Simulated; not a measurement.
# Ga3Pt2: other elements on the same sites, part 4 of 4

What happens to the structure of Ga3Pt2 under Ga → In, Pt → Pd; Ga → Al, Pt → Ni? Each swap replaces an element on all its sites; cell and atoms are relaxed again.

DFT PBEsol, scalar-relativistic, plane waves, PAW.

## (8) Relaxing cell and atoms (Al3Ni2)

The input, input.yaml:

```yaml
crystal:
  lattice:
    - [4.0140802913, 0.0, 0.0]
    - [-2.0070401456, 3.4762955051, 0.0]
    - [0.0, 0.0, 4.8377437498]
  atoms:
    - { symbol: Al, position: [0.0, 0.0, 0.0] }
    - { symbol: Al, position: [0.3333333333, 0.6666666667, 0.6474678325] }
    - { symbol: Al, position: [0.6666666667, 0.3333333333, 0.3525321675] }
    - { symbol: Ni, position: [0.3333333333, 0.6666666667, 0.1458370905] }
    - { symbol: Ni, position: [0.6666666667, 0.3333333333, 0.8541629095] }
basis:
  ecutwfc: 420
kpoints:
  mp_grid: { grid: [12, 12, 8] }
hamiltonian:
  xc: pbesol
scf:
  occupations: { method: gaussian, width: 0.1 }
output:
  forces: true
  stress: true
  eigenvalues: true
  write_density: true
  write_potential: true
  elf: true
  volumetric_format: npy
relax:
  adjacent_minimum: "off"
  f_tol: 0.01
  max_steps: 60
  cell: { stress_tol: 0.1 }
```

On the command line:

```
$ dft run input.yaml --threads 1 --pin off --max-ram 2560MiB --backend cpu --events-out ev --progress --plain --runs-dir out
```

The log of the run:

```text
Warning: RAYON_NUM_THREADS=1 ignored (pool sized by the plan → 1); use --threads N
Engine: dft, aarch64-unknown-linux-gnu
Pseudopotentials: kind: paw
Pseudopotential: Al, paw, valence charge 3, recommended cutoff 420 eV (normal), Al.paw
Pseudopotential: Ni, paw, valence charge 18, recommended cutoff 420 eV (normal), Ni.paw
Functional definition: PBEsol
  exchange = pbesol_x
  correlation = pbesol_c
Crystal: 5 atoms, lattice volume = 67.507 Å³
Basis set: ecut = 420 eV, 1325 PW (Γ), exchange–correlation on 54×54×72 points (8 copies of the dense FFT grid, shifted against one another)
Bands: 28, of which v1, the nominal top of the filled ones, is band 23 counted from 1 (22 counted from 0)
Symmetry: 12 space group operations
Space group: P-3m1 (ITA 164), of the structure as read, at distance tolerance 4.1e-5 Å
k-points: 131 of 1152
Non-local potential: Al, projectors of the file, l = 0: 2, l = 1: 2, l = 2: 1
Non-local potential: Ni, projectors of the file, l = 0: 3, l = 1: 2, l = 2: 3, l = 3: 1
PAW form: soft (Blöchl's): semilocal exchange-correlation on the pseudo side does not see the compensation charge
PAW frozen core: Al, regenerated for the run's functional, and the local potential with it (the file was generated under x = pbe(κ = 0.804, μ = 0.2195149727645171), c = pbe(β = 0.06672455060314922))
PAW frozen core: Ni, regenerated for the run's functional, and the local potential with it (the file was generated under x = pbe(κ = 0.804, μ = 0.2195149727645171), c = pbe(β = 0.06672455060314922))
PAW one-centre angular grid: Al, 110 points (default); XC on 64 Gauss nodes
PAW one-centre angular grid: Ni, 590 points (default); XC on 64 Gauss nodes
Initial density: superposition of atomic densities (neutral atoms: chi_scale 0, normalization atom), corrected by the library's trained network
Initial wavefunctions: pseudopotential atomic-orbital guess
Functional: x = pbesol(κ = 0.804, μ = 0.12345679012345678), c = pbesol(β = 0.046)
SCF iter   1: F=—  HF=-13186.710090 eV  |F-HF|=—  |Δ(HF+E_count)|=         —  Δρ=1.40e-2  dr2=7.51e-2  ethr=1.77e-3  ⟨swp⟩=6.1  Hψ=16621  notcnv=0
preconditioner: auto → Kerker (q_TF=auto, 2.550 Å⁻¹)  [metal: Δε(μ)=0.015 eV  Ē_g=6.704 eV  σ=0.100 eV  W_gap=0.08  n_scr=20 (ndim 8)  ℏωp=24.3 eV  f_vac=0.000  D(μ)=1.26/eV (n_scr^D=8)]
SCF iter   2: F=—  HF=-13186.699085 eV  |F-HF|=—  |Δ(HF+E_count)|=   1.10e-2  Δρ=3.05e-3  dr2=4.34e-3  ethr=1.67e-4  ⟨swp⟩=3.0  Hψ=7230  notcnv=0  defer=135
SCF iter   3: F=—  HF=-13186.698449 eV  |F-HF|=—  |Δ(HF+E_count)|=   6.35e-4  Δρ=7.89e-4  dr2=5.37e-4  ethr=9.64e-6  ⟨swp⟩=1.6  Hψ=4772  notcnv=0  defer=135
SCF iter   4: F=—  HF=-13186.698306 eV  |F-HF|=—  |Δ(HF+E_count)|=   1.43e-4  Δρ=1.51e-4  dr2=2.60e-5  ethr=1.19e-6  ⟨swp⟩=2.0  Hψ=5179  notcnv=0  defer=135
SCF iter   5: F=—  HF=-13186.698248 eV  |F-HF|=—  |Δ(HF+E_count)|=   5.82e-5  Δρ=6.21e-5  dr2=2.42e-6  ethr=5.78e-8  ⟨swp⟩=2.1  Hψ=5564  notcnv=0  defer=135
SCF iter   6: F=—  HF=-13186.698248 eV  |F-HF|=—  |Δ(HF+E_count)|=   1.88e-7  Δρ=2.16e-5  dr2=2.04e-7  ethr=5.39e-9  ⟨swp⟩=2.0  Hψ=5081  notcnv=0  defer=135
SCF iter   7: F=-13186.698248 eV  HF=-13186.698248 eV  |F-HF|=1.21e-9  |Δ(HF+E_count)|=   4.71e-9  Δρ=3.18e-6  dr2=9.69e-9  ethr=2.22e-10  ⟨swp⟩=11.0  Hψ=26123  notcnv=0
SCF 1 converged in 7 iterations: F = -13186.698248 eV  dr2 = 9.69e-9
relax step   1: F+E_penalty+E_count = -13186.69824774 eV  Δ(F+E_penalty+E_count) = +0.000e0 eV  max|allowed force component| = 3.739e-2 eV/Å  Δτ_max = 0.0000 Å  P = -0.113 GPa  Ω = 67.507 Å³  (7 SCF iters, dr2 threshold 1.00e-7 eV, accepted)
Crystal: 5 atoms, lattice volume = 67.462 Å³
Initial density: handed on by an earlier stage of this run
Initial wavefunctions: those handed on with the density
iter 1 solved again at ethr=1.37e-7 eV; its pass at ethr=3.10e-3 eV (dr2=6.14e-5 eV) is discarded
SCF iter   1: F=—  HF=-13186.699894 eV  |F-HF|=—  |Δ(HF+E_count)|=         —  Δρ=2.96e-4  dr2=7.90e-5  ethr=1.37e-7  ⟨swp⟩=2.9  Hψ=19595  notcnv=0
preconditioner: auto → Kerker (q_TF=auto, 2.550 Å⁻¹)  [metal: Δε(μ)=0.009 eV  Ē_g=6.731 eV  σ=0.100 eV  W_gap=0.05  n_scr=20 (ndim 8)  ℏωp=24.3 eV  f_vac=0.000  D(μ)=1.30/eV (n_scr^D=8)]
SCF iter   2: F=—  HF=-13186.699821 eV  |F-HF|=—  |Δ(HF+E_count)|=   7.30e-5  Δρ=1.71e-4  dr2=3.26e-5  ethr=1.37e-7  ⟨swp⟩=1.0  Hψ=3668  notcnv=0
SCF iter   3: F=—  HF=-13186.699811 eV  |F-HF|=—  |Δ(HF+E_count)|=   1.05e-5  Δρ=4.07e-5  dr2=1.33e-6  ethr=7.24e-8  ⟨swp⟩=2.1  Hψ=5289  notcnv=0
iter 4 did not close the SCF: its close was put off for the readings that it lacked (scf_convergence_deferred on its scf_iter line)
SCF iter   4: F=-13186.699810 eV  HF=-13186.699810 eV  |F-HF|=1.86e-7  |Δ(HF+E_count)|=   3.86e-7  Δρ=1.81e-5  dr2=2.21e-7  ethr=2.95e-9  ⟨swp⟩=2.0  Hψ=5345  notcnv=0
iter 5 did not close the SCF: its close was put off for the readings that it lacked (scf_convergence_deferred on its scf_iter line)
SCF iter   5: F=-13186.699810 eV  HF=-13186.699810 eV  |F-HF|=6.57e-9  |Δ(HF+E_count)|=   4.88e-8  Δρ=3.69e-6  dr2=1.13e-8  ethr=4.91e-10  ⟨swp⟩=2.4  Hψ=5565  notcnv=0
SCF iter   6: F=-13186.699810 eV  HF=-13186.699810 eV  |F-HF|=8.08e-10  |Δ(HF+E_count)|=   3.31e-9  Δρ=1.21e-6  dr2=1.15e-9  ethr=2.51e-11  ⟨swp⟩=5.2  Hψ=21152  notcnv=0
SCF 2 converged in 6 iterations: F = -13186.699810 eV  dr2 = 1.15e-9
relax step   2: F+E_penalty+E_count = -13186.69981036 eV  Δ(F+E_penalty+E_count) = -1.563e-3 eV  max|allowed force component| = 1.901e-2 eV/Å  Δτ_max = 0.0012 Å  P = -0.041 GPa  Ω = 67.462 Å³  energy of the carried Pulay correction = +1.583e-5 eV  (6 SCF iters, dr2 threshold 5.00e-7 eV, accepted)
Crystal: 5 atoms, lattice volume = 67.433 Å³
iter 1 solved again at ethr=1.00e-7 eV; its pass at ethr=3.10e-3 eV (dr2=4.51e-5 eV) is discarded
SCF iter   1: F=—  HF=-13186.700312 eV  |F-HF|=—  |Δ(HF+E_count)|=         —  Δρ=2.30e-4  dr2=5.88e-5  ethr=1.00e-7  ⟨swp⟩=2.6  Hψ=18661  notcnv=0
preconditioner: auto → Kerker (q_TF=auto, 2.550 Å⁻¹)  [metal: Δε(μ)=0.007 eV  Ē_g=6.733 eV  σ=0.100 eV  W_gap=0.04  n_scr=20 (ndim 8)  ℏωp=24.4 eV  f_vac=0.000  D(μ)=1.30/eV (n_scr^D=8)]
SCF iter   2: F=—  HF=-13186.700239 eV  |F-HF|=—  |Δ(HF+E_count)|=   7.24e-5  Δρ=1.43e-4  dr2=2.53e-5  ethr=1.00e-7  ⟨swp⟩=1.0  Hψ=3668  notcnv=0
SCF iter   3: F=—  HF=-13186.700231 eV  |F-HF|=—  |Δ(HF+E_count)|=   8.37e-6  Δρ=2.18e-5  dr2=5.69e-7  ethr=5.62e-8  ⟨swp⟩=2.0  Hψ=5279  notcnv=0
iter 4 did not close the SCF: its close was put off for the readings that it lacked (scf_convergence_deferred on its scf_iter line)
SCF iter   4: F=-13186.700231 eV  HF=-13186.700231 eV  |F-HF|=1.37e-7  |Δ(HF+E_count)|=   1.76e-7  Δρ=1.56e-5  dr2=1.33e-7  ethr=1.27e-9  ⟨swp⟩=2.0  Hψ=5491  notcnv=0
iter 5 did not close the SCF: its close was put off for the readings that it lacked (scf_convergence_deferred on its scf_iter line)
SCF iter   5: F=-13186.700231 eV  HF=-13186.700231 eV  |F-HF|=7.45e-9  |Δ(HF+E_count)|=   2.82e-8  Δρ=4.34e-6  dr2=1.11e-8  ethr=2.96e-10  ⟨swp⟩=2.1  Hψ=5153  notcnv=0
SCF iter   6: F=-13186.700231 eV  HF=-13186.700231 eV  |F-HF|=4.77e-10  |Δ(HF+E_count)|=   2.29e-9  Δρ=9.64e-7  dr2=7.89e-10  ethr=2.48e-11  ⟨swp⟩=5.1  Hψ=21086  notcnv=0
SCF 3 converged in 6 iterations: F = -13186.700231 eV  dr2 = 7.89e-10
relax step   3: F+E_penalty+E_count = -13186.70023076 eV  Δ(F+E_penalty+E_count) = -4.204e-4 eV  max|allowed force component| = 1.807e-3 eV/Å  Δτ_max = 0.0015 Å  P = +0.013 GPa  Ω = 67.433 Å³  energy of the carried Pulay correction = +2.596e-5 eV  (6 SCF iters, dr2 threshold 5.00e-7 eV, accepted)
Initial wavefunctions: pseudopotential atomic-orbital guess (no wavefunctions were taken with the density)
iter 1 solved again at ethr=5.61e-7 eV; its pass at ethr=3.10e-3 eV (dr2=2.52e-4 eV) is discarded
SCF iter   1: F=—  HF=-13186.700272 eV  |F-HF|=—  |Δ(HF+E_count)|=         —  Δρ=1.90e-4  dr2=5.04e-7  ethr=5.61e-7  ⟨swp⟩=2.7  Hψ=24374  notcnv=0
preconditioner: auto → Kerker (q_TF=auto, 2.550 Å⁻¹)  [metal: Δε(μ)=0.006 eV  Ē_g=6.733 eV  σ=0.100 eV  W_gap=0.04  n_scr=20 (ndim 8)  ℏωp=24.4 eV  f_vac=0.000  D(μ)=1.30/eV (n_scr^D=8)]
SCF iter   2: F=—  HF=-13186.700215 eV  |F-HF|=—  |Δ(HF+E_count)|=   5.76e-5  Δρ=9.62e-5  dr2=1.30e-7  ethr=1.12e-9  ⟨swp⟩=2.0  Hψ=6457  notcnv=0
SCF iter   3: F=—  HF=-13186.700215 eV  |F-HF|=—  |Δ(HF+E_count)|=   8.67e-8  Δρ=2.02e-6  dr2=1.28e-9  ethr=2.88e-10  ⟨swp⟩=1.0  Hψ=3668  notcnv=0
iter 4 did not close the SCF: its close was put off for the readings that it lacked (scf_convergence_deferred on its scf_iter line)
SCF iter   4: F=-13186.700215 eV  HF=-13186.700215 eV  |F-HF|=3.64e-11  |Δ(HF+E_count)|=  2.51e-10  Δρ=3.22e-7  dr2=7.38e-11  ethr=2.84e-12  ⟨swp⟩=2.1  Hψ=6170  notcnv=0
iter 5 did not close the SCF: its close was put off for the readings that it lacked (scf_convergence_deferred on its scf_iter line)
SCF iter   5: F=-13186.700215 eV  HF=-13186.700215 eV  |F-HF|=1.82e-11  |Δ(HF+E_count)|=  7.28e-12  Δρ=1.97e-7  dr2=3.33e-11  ethr=1.00e-12  ⟨swp⟩=1.0  Hψ=3668  notcnv=0
iter 6 did not close the SCF: its close was put off for the readings that it lacked (scf_convergence_deferred on its scf_iter line)
SCF iter   6: F=-13186.700215 eV  HF=-13186.700215 eV  |F-HF|=0.00e0  |Δ(HF+E_count)|=  5.46e-12  Δρ=6.02e-8  dr2=2.62e-12  ethr=1.00e-12  ⟨swp⟩=1.0  Hψ=3668  notcnv=0
iter 7 did not close the SCF: its close was put off for the readings that it lacked (scf_convergence_deferred on its scf_iter line)
SCF iter   7: F=-13186.700215 eV  HF=-13186.700215 eV  |F-HF|=1.82e-12  |Δ(HF+E_count)|=  1.82e-12  Δρ=2.97e-8  dr2=4.53e-13  ethr=1.00e-12  ⟨swp⟩=1.0  Hψ=3668  notcnv=0
SCF iter   8: F=-13186.700215 eV  HF=-13186.700215 eV  |F-HF|=1.82e-12  |Δ(HF+E_count)|=  7.28e-12  Δρ=6.08e-9  dr2=2.90e-14  ethr=1.00e-12  ⟨swp⟩=3.1  Hψ=13715  notcnv=0
SCF 4 converged in 8 iterations: F = -13186.700215 eV  dr2 = 2.90e-14
relax step   4: F+E_penalty+E_count = -13186.70021462 eV  Δ(F+E_penalty+E_count) = +1.614e-5 eV  max|allowed force component| = 1.799e-3 eV/Å  Δτ_max = 0.0000 Å  P = +0.012 GPa  Ω = 67.433 Å³  stress off target by 2.59e-2 GPa  SCF on the basis re-selected at this cell (its energy is not comparable with the rows above)  (8 SCF iters)
basis re-selected at this cell: Δ(F+E_penalty+E_count) = +1.614e-5 eV, ΔP = -0.001 GPa vs the last step (what re-selecting the basis moved, of the pressure what is left beyond the Pulay correction that the steps carried, after the strain that the cell walked since its last selection, with what the two solves' SCF thresholds leave and, on support functions, any second-order correction that the steps lacked; it is no measure of the basis error at this ecutwfc). This SCF's stress stands 2.59e-2 GPa from its target on what of the cell is left free (relax.cell.stress_tol is 1.00e-1 GPa) and its largest allowed force component is 1.80e-3 eV/Å (relax.f_tol is 1.00e-2 eV/Å): within both
SCF converged after 8 iterations
Free energy (F): -13186.700215 eV
Harris-Foulkes:  -13186.700215 eV  (|F-HF|=1.82e-12)
Internal energy: -13186.693690 eV  (E = F + TS)
E sigma→0 (E₀):  -13186.696952 eV
Entropy (-TS):   -0.006524 eV (-1.305 meV/atom)
Fermi energy:    11.288408 eV
--- Per-component energies (eV) ---
  E_band       = -760.993753
  E_kinetic    = 645.438540
  E_local      = -10237.798244  (includes V_loc(G=0)·N_el)
  E_nonlocal   = 1301.727470
  E_hartree    = 4450.871187
  E_xc         = -291.396858
  E_vxc        = -311.702857  (∫ρ·V_xc dr)
  E_paw        = -4555.451523  (= ΣΔE_a)
  E_vpaw       = -1060.402063  (= ΣTr[D̂ρ^β])
  E_aug_tail   = 0.001031  (compensation charges beyond the density's cutoff)
  E_ewald      = -4500.537288
  E_core_change = 0.451995  (= ΣΔE_core)
  E_smearing   = -0.006524  (= −TS)
  E_closure    = -0.000000  (closes the sum)
  Σ components = -13186.700215   (vs F -13186.700215, Δ=0.00e0)
--- Forces (eV/Å), atoms counted from 1 ---
  atom   1  Al     0.00000000     0.00000000     0.00000000
  atom   2  Al    -0.00000000    -0.00000000     0.00179890
  atom   3  Al     0.00000000     0.00000000    -0.00179890
  atom   4  Ni     0.00000000     0.00000000     0.00082092
  atom   5  Ni    -0.00000000    -0.00000000    -0.00082092
  max |Σ_I F_I| component: 9.25e-18 eV/Å
--- Stress (GPa, compression-positive) ---
        0.005616      -0.000000       0.000000
       -0.000000       0.005616      -0.000000
        0.000000      -0.000000       0.025871
  P = ⅓ Tr σ = 0.0124 GPa (0.124 kbar)
--- Band table (eV; the first three rows and the last of 131) ---
  k-point 0: bands = ["-91.7889", "-91.7835", "-52.3685", "-52.3537", "-52.3347", "-52.3347", "-52.3130", "-52.3130", "0.7041", "6.0504", "6.4401", "7.7020", "7.7020", "8.2798", "8.2798", "9.1774", "9.1774", "9.5480", "9.6206", "9.6206", "10.0014", "12.5492", "12.5492", "14.4530", "14.4530", "15.6478", "16.0049", "18.2074"]
  k-point 1: bands = ["-91.7889", "-91.7835", "-52.3685", "-52.3537", "-52.3347", "-52.3347", "-52.3130", "-52.3130", "0.8000", "5.2288", "7.0150", "7.6881", "7.6881", "8.2657", "8.2657", "9.2055", "9.2055", "9.3918", "9.6283", "9.6283", "10.5907", "12.6530", "12.6530", "14.4903", "14.4903", "15.6613", "16.0224", "17.4199"]
  k-point 2: bands = ["-91.7889", "-91.7835", "-52.3685", "-52.3538", "-52.3347", "-52.3347", "-52.3130", "-52.3130", "1.0824", "4.1995", "7.4335", "7.6564", "7.6564", "8.2316", "8.2316", "9.2864", "9.2864", "9.2961", "9.6309", "9.6309", "11.8325", "12.9609", "12.9609", "14.5835", "14.5835", "15.6694", "16.1105", "16.3955"]
  k-point 130: bands = ["-91.7862", "-91.7862", "-52.3648", "-52.3648", "-52.3381", "-52.3204", "-52.3204", "-52.3100", "5.4592", "5.6527", "5.6527", "6.0853", "6.0853", "6.8752", "8.5966", "8.5966", "8.6844", "9.3352", "9.4717", "9.4717", "9.6477", "9.9216", "9.9216", "11.1677", "17.1896", "18.0424", "18.0424", "19.2351"]
--- Relaxed structure (3 steps of the walk, 3 accepted, 1 SCFs on fresh bases) ---
  F+E_penalty+E_count = -13186.70021462 eV   max|allowed force component| = 1.799e-3 eV/Å   (the final SCF, on the basis selected at the relaxed cell)
  cell:  # Å, volume = 67.4329 Å³
    - [4.003035187884581, -2.878800082965816e-11, -4.3185266917557254e-19]
    - [-2.0015175939173595, 3.466730164965455, 6.47779003764263e-19]
    - [-5.204660593481762e-19, 6.009824389474573e-19, 4.8591749902646155]
  atoms:
    - { symbol: Al, position: [3.332185454811967e-35, -3.4712684206385886e-35, -8.9645275033869e-21] }
    - { symbol: Al, position: [0.33333333333333326, 0.6666666666666665, 0.6477478904383556] }
    - { symbol: Al, position: [0.6666666666666665, 0.3333333333333332, 0.35225210956164404] }
    - { symbol: Ni, position: [0.33333333333333326, 0.6666666666666665, 0.14553222954311934] }
    - { symbol: Ni, position: [0.6666666666666665, 0.3333333333333332, 0.8544677704568802] }
```

Wall time 64 s (1 thread of Arm Neoverse V1, shared host); peak memory 0.47 GiB.

Relaxation path:

| step | energy from step 1 (eV/cell) | largest force component (eV/Å) | pressure (GPa) | volume (Å³) |
| --- | --- | --- | --- | --- |
| 1 | 0.0000 | 0.0374 | -0.11 | 67.51 |
| 2 | -0.0016 | 0.0190 | -0.04 | 67.46 |
| 3 | -0.0020 | 0.0018 | 0.01 | 67.43 |
| 4 | -0.0020 | 0.0018 | 0.01 | 67.43 |

Step 1 is the start. Step 4 repeats the geometry before it on a plane-wave basis chosen anew for that cell, so its energy need not be comparable with the rows above.

|  | before | after | change |
| --- | --- | --- | --- |
| a (Å) | 4.014 | 4.003 | -0.3 % |
| b (Å) | 4.014 | 4.003 | -0.3 % |
| c (Å) | 4.838 | 4.859 | +0.4 % |
| volume (Å³/atom) | 13.50 | 13.49 | -0.1 % |
| shortest distance (Å) | 2.411 | 2.417 | +0.2 % |
| space group (0.01 Å) | P-3m1 | P-3m1 | same |

The run keeps the 12 symmetry operations of the start, so it could not have lowered the symmetry.

Density in a lattice plane of the grid's cell (edges 4.00 and 4.86 Å, at 0.333 of the third edge), which holds Al and Ni.

Values in e/Å³, 12 rows by 10 columns:
```
 0.28  0.26  0.26  0.27  0.37  1.89 15.31 21.80  3.98  0.49
 0.27  0.23  0.22  0.25  0.40  2.85 29.16 42.76  6.59  0.58
 0.23  0.19  0.19  0.21  0.31  0.99  5.29  7.13  1.76  0.39
 0.19  0.16  0.15  0.18  0.23  0.35  0.59  0.66  0.42  0.26
 0.16  0.14  0.13  0.15  0.19  0.26  0.32  0.34  0.28  0.21
 0.15  0.13  0.13  0.14  0.18  0.23  0.22  0.22  0.23  0.20
 0.16  0.14  0.14  0.15  0.19  0.16  0.09  0.08  0.14  0.19
 0.19  0.17  0.17  0.18  0.21  0.15  0.07  0.06  0.11  0.21
 0.23  0.24  0.24  0.23  0.24  0.22  0.13  0.11  0.19  0.24
 0.27  0.31  0.32  0.29  0.25  0.26  0.26  0.26  0.26  0.25
 0.28  0.33  0.34  0.29  0.26  0.29  0.35  0.36  0.30  0.26
 0.28  0.30  0.30  0.28  0.30  0.49  1.36  1.68  0.67  0.32
```
Columns run along the first of these edges and rows up along the second, over one cell in 10 and 12 even steps from the bottom left corner. Atoms in the plane (fractional): Al at (0.67, 0.35), Ni at (0.67, 0.85).

ELF in the same plane.

Values, 12 rows by 10 columns:
```
0.44 0.55 0.55 0.49 0.26 0.24 0.44 0.50 0.29 0.20
0.43 0.55 0.56 0.49 0.26 0.27 0.54 0.64 0.34 0.21
0.48 0.51 0.50 0.50 0.33 0.22 0.32 0.35 0.24 0.26
0.51 0.42 0.38 0.49 0.47 0.31 0.24 0.24 0.27 0.43
0.50 0.35 0.32 0.45 0.56 0.60 0.59 0.59 0.60 0.58
0.49 0.38 0.36 0.45 0.56 0.60 0.48 0.44 0.57 0.59
0.50 0.42 0.41 0.47 0.52 0.26 0.04 0.05 0.13 0.49
0.51 0.41 0.40 0.47 0.54 0.20 0.08 0.13 0.07 0.50
0.48 0.38 0.36 0.44 0.55 0.43 0.10 0.06 0.30 0.57
0.43 0.36 0.36 0.40 0.50 0.55 0.50 0.48 0.54 0.53
0.44 0.41 0.41 0.43 0.45 0.38 0.31 0.31 0.35 0.44
0.47 0.50 0.50 0.49 0.36 0.19 0.23 0.25 0.19 0.28
```
Columns run along the first of these edges and rows up along the second, over one cell in 10 and 12 even steps from the bottom left corner. Atoms in the plane (fractional): Al at (0.67, 0.35), Ni at (0.67, 0.85).

Both are smooth fields of the valence electrons: close to the nuclei they are not physical.

The highest ELF values outside the cores: 0.69 on the Al–Al line, 1.3 Å from Al; 0.68 on the Al–Ni line, 1.0 Å from Al.

## (9) Comparison

Lengths are those of the vectors of the cell that was run:

```csv
swap,formula,volume (Å³/atom),a (Å),b (Å),c (Å),gap (eV),space group,ΔH_f (eV/atom)
none,Ga3Pt2,16.27,4.241,4.241,5.223,metal,P-3m1 (164),-0.608
"Ga → In, Pt → Pd",In3Pd2,19.61,4.528,4.528,5.522,metal,P-3m1 (164),-0.499
"Ga → Al, Pt → Ni",Al3Ni2,13.49,4.003,4.003,4.859,metal,P-3m1 (164),-0.620
```

Lengths are those of the computed cell. ΔH_f is taken against the elements in their standard states, computed with the same functional; temperature and zero-point motion are left out.

## (10) Outcome

What follows sums up all 4 parts.

| quantity | value |
| --- | --- |
| Ga → In, Pt → Pd (In3Pd2) | 19.61 Å³/atom, gap none (metal), ΔH_f -0.50 eV/atom |
| Ga → Al, Pt → Ni (Al3Ni2) | 13.49 Å³/atom, gap none (metal), ΔH_f -0.62 eV/atom |

**Reading.** The volume per atom runs from -17.1 % (Al3Ni2) to +20.5 % (In3Pd2) against the relaxed parent. All of them are metals at this level. Al3Ni2 has the lowest formation energy in this structure (-0.62 eV/atom). A negative value alone does not show stability: other structures and competing compounds were not computed. Starting moments were lost in some runs. Spin-orbit coupling is left out for Pt. A spin-polarised run here lost its starting moments, which speaks against magnetism, though one start doesn't rule it out.
